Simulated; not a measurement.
**BGeN (triplet): correlated methods under varied settings**

Aim: run BGeN (triplet) at one geometry under a spread of methods and options, and see what each costs and gives.

Method: the settings change from run to run; program: unnamed code, Gaussian basis.

29 further runs of the same task are left out: 8 for a known fault of the program, 9 that didn't finish, 12 set aside as unsound or not needed. Runs told in other sessions of the task aren't counted.

## (1) What is computed

The geometry is a PBE0/def2-TZVP stationary point (not a proven minimum). No spin-orbit coupling is included. The filled d shell of Ge may be among the frozen orbitals whatever the setting's name suggests.

3 atoms, charge 0, spin multiplicity 3.

Atoms are counted from 1 here; the program's logs count them from 0.

Bond lengths: B1–N2 1.267 Å, N2–Ge3 1.800 Å. Angles: B1–N2–Ge3 180.0°.

As a file:

| atom | x (Å) | y (Å) | z (Å) |
| --- | --- | --- | --- |
| B1 | 0.0000 | 0.0000 | -1.4446 |
| N2 | 0.0000 | 0.0000 | -0.1777 |
| Ge3 | 0.0000 | 0.0000 | 1.6223 |

## (2) MP2 on ROHF/cc-pVDZ

in.yaml reads:

```yaml
crystal:
  periodic: [false, false, false]
  atoms:
    - {symbol: B, position_ang: [0.000000, 0.000000, -1.444600]}
    - {symbol: N, position_ang: [0.000000, 0.000000, -0.177700]}
    - {symbol: Ge, position_ang: [0.000000, 0.000000, 1.622300]}
basis:
  gaussian: {orbitals: cc-pVDZ, fitting: {mean_field: def2-universal-jkfit}}
magnetization: {spin_polarized: false, initial_magnetization: 2}
correlation: {method: mp2, electrons: valence}
scf: {lower_state_search: full}
```

Command:

```bash
dft run in.yaml --threads 1 --pin off --events-out ev --progress --plain --max-ram 2393MiB
```

What it wrote:

```text
Functional definition: HF
  name "HF"
  cite "Fock, Z. Phys. 61, 126 (1930) doi:10.1007/BF01340294"
  parent pbe
  exchange = exact_x
  correlation = 0
418 factors; integrals over basis functions are off by at most 3.8e-2 eV
mean field evaluation 1: about -58620.2816 eV, gradient 3.3e1 eV
mean field evaluation 2: about -58621.7170 eV, gradient 2.9e1 eV
mean field evaluation 4: about -58624.1589 eV, gradient 1.8e0 eV
mean field evaluation 8: about -58624.1719 eV, gradient 2.9e-6 eV
mean field evaluation 16: about -58624.1719 eV, gradient 9.8e-4 eV
mean field evaluation 32: about -58621.6677 eV, gradient 1.4e-6 eV
mean field evaluation 64: about -58624.1591 eV, gradient 1.8e0 eV
mean field evaluation 96: about -58518.9863 eV, gradient 2.0e2 eV
mean field evaluation 128: about -58624.1696 eV, gradient 7.0e-1 eV
mean field -58624.17185546 eV, -2154.3985787971 hartree, gradient 2.9e-6 eV, S^2 2.000000; 10 other end points of the search recorded, 0 dependent functions left out
mean field evaluation 160: about -58624.4463 eV, gradient 5.5e-1 eV
11 core orbitals not correlated: weight in the atoms' cores, before any rotation towards them, 1.000 or more for the frozen orbitals, at most 0.000 for the correlated occupied ones
reference -58624.17185546 eV, -2154.3985787971 hartree; 12, 10 occupied and 32, 34 virtual orbitals, 418 factors
second order -7.86874619 eV of doubles, -0.09798572 eV of singles
Total energy: -58632.13858737 eV, -2154.6913507951 hartree
```

Run time: 8.5 s. Hardware: 1 thread of Arm Neoverse N1, shared host.

## (3) NEVPT2(4,3)/cc-pVDZ

in.yaml reads:

```yaml
crystal:
  periodic: [false, false, false]
  atoms:
    - {symbol: B, position_ang: [0.000000, 0.000000, -1.444600]}
    - {symbol: N, position_ang: [0.000000, 0.000000, -0.177700]}
    - {symbol: Ge, position_ang: [0.000000, 0.000000, 1.622300]}
basis:
  gaussian: {orbitals: cc-pVDZ}
magnetization: {spin_polarized: false, initial_magnetization: 2}
correlation: {method: sc_nevpt2, electrons: outside_noble_gas, active_space: {window: {electrons: 4, orbitals: 3}}}
```

Same command.

What it wrote, cut to the lines that bear on the results:

```text
Functional definition: HF
  name "HF"
  cite "Fock, Z. Phys. 61, 126 (1930) doi:10.1007/BF01340294"
  parent pbe
[...]
598 factors; integrals over basis functions are off by at most 1.2e-3 eV
[...]
mean field -58624.17412922 eV, -2154.3986623563 hartree, gradient 1.8e-6 eV, S^2 2.000000; 6 other end points of the search recorded, 0 dependent functions left out
reference -58624.17412922 eV, -2154.3986623563 hartree; 23, 21 occupied and 32, 34 virtual orbitals, 598 factors
state -58624.17412922 eV, -2154.3986623563 hartree
state -58624.17412922 eV, -2154.3986623563 hartree; corrected -58631.57866279 eV, -2154.6707739461 hartree
state -58621.90057788 eV, -2154.3151108855 hartree
state -58621.90057788 eV, -2154.3151108855 hartree; corrected -58628.17745558 eV, -2154.5457818867 hartree
state -58624.17412922 eV, -2154.3986623563 hartree; corrected -58631.57866279 eV, -2154.6707739461 hartree
WARN: 1 active orbitals are nearly empty or full. The corrections depend on them more than the energy does, and are more stable in an active space without them
Total energy: -58631.57866279 eV, -2154.6707739461 hartree
```

Run time: 17 s. Hardware: 1 thread of Arm Neoverse N1, shared host.

From the report: 4 determinants; active occupations 2.00, 1.00, 1.00. The report marks this result as in doubt.

## (4) CCSD on ROHF/cc-pVDZ

Changes to in.yaml since step 3:

```diff
@@ -9,2 +9,2 @@
 magnetization: {spin_polarized: false, initial_magnetization: 2}
-correlation: {method: sc_nevpt2, electrons: outside_noble_gas, active_space: {window: {electrons: 4, orbitals: 3}}}
+correlation: {method: ccsd, electrons: valence}
```

Same command.

What it wrote, cut to the lines that bear on the results:

```text
Functional definition: HF
  name "HF"
  cite "Fock, Z. Phys. 61, 126 (1930) doi:10.1007/BF01340294"
  parent pbe
[...]
598 factors; integrals over basis functions are off by at most 1.2e-3 eV
[...]
mean field -58624.17412922 eV, -2154.3986623563 hartree, gradient 1.8e-6 eV, S^2 2.000000; 6 other end points of the search recorded, 0 dependent functions left out
[...]
determinant -58624.17412922 eV, -2154.3986623563 hartree, with singles and doubles -58632.64452178 eV, -2154.7099435415 hartree
determinant -58621.90057788 eV, -2154.3151108855 hartree, with singles and doubles -58629.83563809 eV, -2154.6067189700 hartree
determinant -58621.66982465 eV, -2154.3066308610 hartree, with singles and doubles -58629.62483494 eV, -2154.5989720969 hartree
11 core orbitals not correlated: weight in the atoms' cores, before any rotation towards them, 1.000 or more for the frozen orbitals, at most 0.000 for the correlated occupied ones
reference -58624.17412922 eV, -2154.3986623563 hartree; 12, 10 occupied and 32, 34 virtual orbitals, 598 factors
second order -7.86806734 eV of doubles, -0.09798397 eV of singles
cycle   1  -8.47072150 eV  change   -3.3e-4 eV  update   1.7e-3
[...]
cycle   8  -8.47123289 eV  change    1.7e-5 eV  update   5.2e-6
Total energy: -58632.64536210 eV, -2154.7099744228 hartree
```

Wall time 18 s (1 thread of Arm Neoverse N1, shared host).

From the report: correlation -8.4712 eV; T1 0.025; largest double amplitude 0.07.

## (5) CCSD on ROHF/cc-pVDZ

Changes to in.yaml since step 4:

```diff
@@ -10 +10,3 @@
 correlation: {method: ccsd, electrons: valence}
+scf: {lower_state_search: full}
+output: {forces: true}
```

Same command.

What it wrote, cut to the lines that bear on the results:

```text
Functional definition: HF
  name "HF"
  cite "Fock, Z. Phys. 61, 126 (1930) doi:10.1007/BF01340294"
  parent pbe
[...]
598 factors; integrals over basis functions are off by at most 1.2e-3 eV
[...]
mean field -58624.17412922 eV, -2154.3986623563 hartree, gradient 1.8e-6 eV, S^2 2.000000; 11 other end points of the search recorded, 0 dependent functions left out
[...]
determinant -58624.17412922 eV, -2154.3986623563 hartree, with singles and doubles -58632.64452178 eV, -2154.7099435415 hartree
determinant -58621.90057788 eV, -2154.3151108855 hartree, with singles and doubles -58629.83563809 eV, -2154.6067189700 hartree
determinant -58621.66982465 eV, -2154.3066308610 hartree, with singles and doubles -58629.62483494 eV, -2154.5989720969 hartree
11 core orbitals not correlated: weight in the atoms' cores, before any rotation towards them, 1.000 or more for the frozen orbitals, at most 0.000 for the correlated occupied ones
reference -58624.17412922 eV, -2154.3986623563 hartree; 12, 10 occupied and 32, 34 virtual orbitals, 598 factors
second order -7.86806734 eV of doubles, -0.09798397 eV of singles
cycle   1  -8.47072147 eV  change   -3.3e-4 eV  update   1.7e-3
[...]
cycle  10  -8.47123242 eV  change   -1.4e-6 eV  update   8.7e-7
[...]
Total energy: -58632.64536164 eV, -2154.7099744057 hartree
Atom 0 at     0.000000     0.000000    -1.444600 Å, force     0.000000     0.000000    -1.061295 eV/Å
Atom 1 at     0.000000     0.000000    -0.177700 Å, force     0.000000    -0.000000     0.246010 eV/Å
Atom 2 at     0.000000     0.000000     1.622300 Å, force    -0.000000     0.000000     0.815285 eV/Å
Dipole moment:     0.000000    -0.000000    -0.019982 e Å
```

It took 30 s on 1 thread of Arm Neoverse N1, shared host.

From the report: correlation -8.4712 eV; T1 0.025; largest double amplitude 0.07.

## (6) MRCISD+Q(relaxed)(12,8)/STO-3G

in.yaml reads:

```yaml
crystal:
  periodic: [false, false, false]
  atoms:
    - {symbol: B, position_ang: [0.000000, 0.000000, -1.444600]}
    - {symbol: N, position_ang: [0.000000, 0.000000, -0.177700]}
    - {symbol: Ge, position_ang: [0.000000, 0.000000, 1.622300]}
basis:
  gaussian: {orbitals: STO-3G, fitting: {mean_field: def2-universal-jkfit}}
magnetization: {spin_polarized: false, initial_magnetization: 2}
correlation: {method: fic_mrcisd_q_relaxed, electrons: outside_noble_gas, active_space: {window: {electrons: 12, orbitals: 8}, states: [{multiplicity: 3, weights: [1, 1, 1]}]}}
```

Same command.

What it wrote, cut to the lines that bear on the results:

```text
Functional definition: HF
  name "HF"
  cite "Fock, Z. Phys. 61, 126 (1930) doi:10.1007/BF01340294"
  parent pbe
[...]
418 factors; integrals over basis functions are off by at most 1.6e-2 eV
[...]
mean field -57953.52881343 eV, -2129.7529015807 hartree, gradient 1.9e-6 eV, S^2 2.000000; 3 other end points of the search recorded, 0 dependent functions left out
reference -57953.52881343 eV, -2129.7529015807 hartree; 23, 21 occupied and 5, 7 virtual orbitals, 418 factors
state -57953.87647495 eV, -2129.7656779061 hartree
state -57953.87647495 eV, -2129.7656779060 hartree
state -57950.87906352 eV, -2129.6555250678 hartree
contracted CI cycle   1: correlation 0.00000000 eV, 0.0000000000 hartree, residual 1.34e1 eV
contracted CI cycle   2: correlation -3.28013964 eV, -0.1205429084 hartree, residual 3.17e0 eV
[...]
contracted CI cycle   5: correlation -3.61099215 eV, -0.1327015137 hartree, residual 2.87e-1 eV
contracted CI cycle   6: correlation -3.61322101 eV, -0.1327834230 hartree, residual 1.00e-1 eV
contracted CI cycle   7: correlation -3.61345243 eV, -0.1327919275 hartree, residual 3.72e-2 eV
contracted CI cycle   8: correlation -3.61349408 eV, -0.1327934581 hartree, residual 1.87e-2 eV
contracted CI cycle   9: correlation -3.61350449 eV, -0.1327938408 hartree, residual 8.85e-3 eV
contracted CI cycle  10: correlation -3.61350819 eV, -0.1327939765 hartree, residual 5.77e-3 eV
contracted CI cycle  11: correlation -3.61350907 eV, -0.1327940091 hartree, residual 2.66e-3 eV
contracted CI cycle  12: correlation -3.61350929 eV, -0.1327940171 hartree, residual 1.30e-3 eV
contracted CI cycle  13: correlation -3.61350933 eV, -0.1327940187 hartree, residual 5.28e-4 eV
state -57950.87906352 eV, -2129.6555250678 hartree; corrected -57954.87771194 eV, -2129.8024726868 hartree
Total energy: -57956.92835482 eV, -2129.8778324228 hartree
```

Wall time 7.5 s (1 thread of Arm Neoverse N1, shared host).

From the report: 192 determinants; active occupations (of the averaged states) 2.00, 2.00, 2.00, 2.00, 1.66, 0.98, 0.68, 0.68.

## (7) CCSD/def2-SVP

in.yaml reads:

```yaml
crystal:
  periodic: [false, false, false]
  atoms:
    - {symbol: B, position_ang: [0.000000, 0.000000, -1.444600]}
    - {symbol: N, position_ang: [0.000000, 0.000000, -0.177700]}
    - {symbol: Ge, position_ang: [0.000000, 0.000000, 1.622300]}
basis:
  gaussian: {orbitals: def2-SVP}
magnetization: {spin_polarized: false, initial_magnetization: 2}
hamiltonian: {xc: {name: PBE0}}
correlation: {method: ccsd, electrons: valence}
scf: {lower_state_search: full}
```

The command is unchanged.

What it wrote, cut to the lines that bear on the results:

```text
Functional definition: PBE0
  name "PBE0"
  cite "Adamo & Barone, J. Chem. Phys. 110, 6158 (1999) doi:10.1063/1.478522"
  cite "Perdew, Burke & Ernzerhof, Phys. Rev. Lett. 77, 3865 (1996) doi:10.1103/PhysRevLett.77.3865"
  parent pbe
[...]
602 factors; integrals over basis functions are off by at most 1.2e-3 eV
[...]
mean field -58662.77532040 eV, -2155.8172299674 hartree, gradient 4.8e-6 eV, S^2 2.000000; 9 other end points of the search recorded, 0 dependent functions left out
[...]
11 core orbitals not correlated: weight in the atoms' cores, before any rotation towards them, 1.000 or more for the frozen orbitals, at most 0.000 for the correlated occupied ones
reference -58615.52911573 eV, -2154.0809639706 hartree; 12, 10 occupied and 37, 39 virtual orbitals, 602 factors
second order -11.66027710 eV of doubles, -0.49959478 eV of singles
cycle   1  -11.12181252 eV  change     1.0e0 eV  update   1.2e-1
[...]
cycle  12  -11.73117808 eV  change    1.1e-5 eV  update   8.8e-6
Total energy: -58627.26029382 eV, -2154.5120768134 hartree
```

It took 21 s on 1 thread of Arm Neoverse N1, shared host.

From the report: correlation -11.7312 eV; T1 0.021; largest double amplitude 0.07. The orbitals are Kohn-Sham ones, so correlation energy and T1 don't compare with those on Hartree-Fock orbitals.

## (8) CCSD(T) on UHF/cc-pVDZ

in.yaml reads:

```yaml
crystal:
  periodic: [false, false, false]
  atoms:
    - {symbol: B, position_ang: [0.000000, 0.000000, -1.444600]}
    - {symbol: N, position_ang: [0.000000, 0.000000, -0.177700]}
    - {symbol: Ge, position_ang: [0.000000, 0.000000, 1.622300]}
basis:
  gaussian: {orbitals: cc-pVDZ}
magnetization: {spin_polarized: true, initial_magnetization: 2}
correlation: {method: ccsd_t, electrons: outside_noble_gas}
accuracy: high
```

Same command.

What it wrote, cut to the lines that bear on the results:

```text
Functional definition: HF
  name "HF"
  cite "Fock, Z. Phys. 61, 126 (1930) doi:10.1007/BF01340294"
  parent pbe
[...]
1090 factors; integrals over basis functions are off by at most 4.4e-9 eV
[...]
mean field -58624.47089302 eV, -2154.4095682248 hartree, gradient 7.7e-8 eV, S^2 2.132399; 8 other end points of the search recorded, 0 dependent functions left out
determinant -58624.47089302 eV, -2154.4095682248 hartree, with singles and doubles -58632.19626936 eV, -2154.6934705688 hartree
determinant -58622.10081578 eV, -2154.3224694929 hartree, with singles and doubles -58629.38529479 eV, -2154.5901691589 hartree
determinant -58621.85444326 eV, -2154.3134154697 hartree, with singles and doubles -58629.17539729 eV, -2154.5824555681 hartree
determinant -58621.70593205 eV, -2154.3079577835 hartree, with singles and doubles -58628.89070553 eV, -2154.5719933389 hartree
16 core orbitals not correlated: weight in the atoms' cores, before any rotation towards them, 0.998 or more for the frozen orbitals, at most 0.002 for the correlated occupied ones
reference -58624.47089302 eV, -2154.4095682248 hartree; 7, 5 occupied and 32, 34 virtual orbitals, 1090 factors
second order -7.11170844 eV of doubles, -0.00000000 eV of singles
cycle   1  -7.72602464 eV  change   -6.5e-4 eV  update   2.0e-3
[...]
cycle  21  -7.72850776 eV  change   6.2e-10 eV  update  3.6e-10
perturbative correction -0.34251713 eV, -0.0125872723 hartree
Total energy: -58632.54191790 eV, -2154.7061729186 hartree
```

It took 31 s on 1 thread of Arm Neoverse N1, shared host.

From the report: ⟨S²⟩ of the determinant 2.132 (pure triplet: 2.00); correlation -8.0710 eV; T1 0.032; largest double amplitude 0.07.

## (9) BCCD(T) on UHF/cc-pVDZ

Changes to in.yaml since step 8:

```diff
@@ -9,3 +9,5 @@
 magnetization: {spin_polarized: true, initial_magnetization: 2}
-correlation: {method: ccsd_t, electrons: outside_noble_gas}
+hamiltonian: {pseudopotentials: {relativity: scalar}}
+correlation: {method: bccd_t, electrons: outside_noble_gas, diis_vectors: 2}
 accuracy: high
+output: {forces: true}
```

Same command.

What it wrote, cut to the lines that bear on the results:

```text
Functional definition: HF
  name "HF"
  cite "Fock, Z. Phys. 61, 126 (1930) doi:10.1007/BF01340294"
  parent pbe
[...]
1094 factors; integrals over basis functions are off by at most 4.4e-9 eV
[...]
mean field -59091.16488814 eV, -2171.5602562092 hartree, gradient 7.8e-8 eV, S^2 2.133532; 6 other end points of the search recorded, 0 dependent functions left out
determinant -59091.16488814 eV, -2171.5602562092 hartree, with singles and doubles -59098.89421148 eV, -2171.8443036027 hartree
determinant -59088.81404241 eV, -2171.4738642219 hartree, with singles and doubles -59096.10006726 eV, -2171.7416206965 hartree
determinant -59088.56748796 eV, -2171.4648035131 hartree, with singles and doubles -59095.88930098 eV, -2171.7338751786 hartree
determinant -59088.27954504 eV, -2171.4542218059 hartree, with singles and doubles -59095.48517444 eV, -2171.7190238022 hartree
16 core orbitals not correlated: weight in the atoms' cores, before any rotation towards them, 0.998 or more for the frozen orbitals, at most 0.002 for the correlated occupied ones
reference -59091.16488814 eV, -2171.5602562092 hartree; 7, 5 occupied and 32, 34 virtual orbitals, 1094 factors
second order -7.11977729 eV of doubles, -0.00000000 eV of singles
cycle   1  -7.68876703 eV  change    4.1e-2 eV  update   1.4e-2
[...]
cycle  37  -7.69863632 eV  change  -3.5e-10 eV  update   1.3e-9
perturbative correction -0.38636980 eV, -0.0141988281 hartree
[...]
Total energy: -59099.24989426 eV, -2171.8573747038 hartree
Relativity: scalar
Atom 0 at     0.000000     0.000000    -1.444600 Å, force     0.000000    -0.000000    -1.598875 eV/Å
Atom 1 at     0.000000     0.000000    -0.177700 Å, force    -0.000000     0.000000     0.635539 eV/Å
Atom 2 at     0.000000     0.000000     1.622300 Å, force    -0.000000     0.000000     0.963336 eV/Å
Dipole moment:     0.000000    -0.000000     0.008950 e Å
```

Run time: 54 s. Hardware: 1 thread of Arm Neoverse N1, shared host; peak memory 0.35 GiB.

From the report: ⟨S²⟩ of the determinant 2.134 (pure triplet: 2.00); correlation -8.0850 eV; largest double amplitude 0.06.

## (10) CCSD(T) on ROHF/6-31G*

in.yaml reads:

```yaml
crystal:
  periodic: [false, false, false]
  atoms:
    - {symbol: B, position_ang: [0.000000, 0.000000, -1.444600]}
    - {symbol: N, position_ang: [0.000000, 0.000000, -0.177700]}
    - {symbol: Ge, position_ang: [0.000000, 0.000000, 1.622300]}
basis:
  gaussian: {orbitals: "6-31G*"}
magnetization: {spin_polarized: false, initial_magnetization: 2}
correlation: {method: ccsd_t, electrons: outside_noble_gas}
accuracy: high
output: {forces: true}
```

The command is unchanged.

What it wrote, cut to the lines that bear on the results:

```text
Functional definition: HF
  name "HF"
  cite "Fock, Z. Phys. 61, 126 (1930) doi:10.1007/BF01340294"
  parent pbe
[...]
1128 factors; integrals over basis functions are off by at most 4.4e-9 eV
[...]
mean field -58617.07160479 eV, -2154.1376493980 hartree, gradient 2.2e-8 eV, S^2 2.000000; 3 other end points of the search recorded, 0 dependent functions left out
[...]
determinant -58617.07160479 eV, -2154.1376493980 hartree, with singles and doubles -58625.14173711 eV, -2154.4342212904 hartree
determinant -58614.68790139 eV, -2154.0500499137 hartree, with singles and doubles -58622.23427754 eV, -2154.3273741219 hartree
determinant -58614.45322358 eV, -2154.0414256631 hartree, with singles and doubles -58622.01757185 eV, -2154.3194103350 hartree
16 core orbitals not correlated: weight in the atoms' cores, before any rotation towards them, 0.998 or more for the frozen orbitals, at most 0.002 for the correlated occupied ones
reference -58617.07160479 eV, -2154.1376493980 hartree; 7, 5 occupied and 42, 44 virtual orbitals, 1128 factors
second order -7.46899352 eV of doubles, -0.09351212 eV of singles
cycle   1  -8.05265969 eV  change   -1.2e-1 eV  update   1.9e-2
[...]
cycle  24  -8.07033914 eV  change   -1.1e-9 eV  update  7.3e-10
perturbative correction -0.36838984 eV, -0.0135380771 hartree
[...]
Total energy: -58625.51033377 eV, -2154.4477669681 hartree
Atom 0 at     0.000000     0.000000    -1.444600 Å, force    -0.000000    -0.000000    -1.150581 eV/Å
Atom 1 at     0.000000     0.000000    -0.177700 Å, force     0.000000     0.000000     0.391993 eV/Å
Atom 2 at     0.000000     0.000000     1.622300 Å, force    -0.000000    -0.000000     0.758588 eV/Å
Dipole moment:     0.000000     0.000000    -0.070121 e Å
```

It took 55 s on 1 thread of Arm Neoverse N1, shared host; peak memory 0.37 GiB.

From the report: correlation -8.4387 eV; T1 0.034; largest double amplitude 0.07.

## (11) The runs in one table

Where basis and cores are those of an earlier UCCSDT(Q)/cc-pVDZ run (-58632.6153 eV), and the records show the same count of frozen orbitals and kind of state, the miss against it is given; a blank cell means that this couldn't be shown. † marks a result that the program doubts.

| level | correlated | functions | energy (eV) | from UCCSDT(Q) (meV) | time |
| --- | --- | --- | --- | --- | --- |
| MP2 on ROHF/cc-pVDZ | valence | 55 | -58632.1386 |  | 8.5 s |
| NEVPT2(4,3)/cc-pVDZ † | outside noble gas | 55 | -58631.5787 | 1036.7 | 17 s |
| CCSD on ROHF/cc-pVDZ | valence | 55 | -58632.6454 |  | 18 s |
| CCSD on ROHF/cc-pVDZ | valence | 55 | -58632.6454 |  | 30 s |
| MRCISD+Q(relaxed)(12,8)/STO-3G (mean of several states) | outside noble gas | 28 | -57956.9284 |  | 7.5 s |
| CCSD/def2-SVP (on PBE0 orbitals) | valence | 60 | -58627.2603 |  | 21 s |
| CCSD(T) on UHF/cc-pVDZ | outside noble gas | 55 | -58632.5419 | 73.4 | 31 s |
| BCCD(T) on UHF/cc-pVDZ (relativity set) | outside noble gas | 55 | -59099.2499 |  | 54 s |
| CCSD(T) on ROHF/6-31G* | outside noble gas | 65 | -58625.5103 |  | 55 s |

## (12) Results

| quantity | value |
| --- | --- |
| runs | 9 |
| quickest | MRCISD+Q(relaxed)(12,8)/STO-3G (mean of several states), 7.5 s |
| slowest | CCSD(T) on ROHF/6-31G*, 55 s |

Total energies in different bases, with other cores or another treatment of relativity can't be set against each other. «valence» and «outside noble gas» are the program's key words; the logs give how many orbitals each freezes, and for Ga to Kr the 3d shell needn't follow the word's plain sense. CCSD(T) on ROHF/6-31G* took 7 times as long as MRCISD+Q(relaxed)(12,8)/STO-3G (mean of several states); the jobs differ in more than the method. Among the correlated runs with a miss given, it spans +73 to +1037 meV.
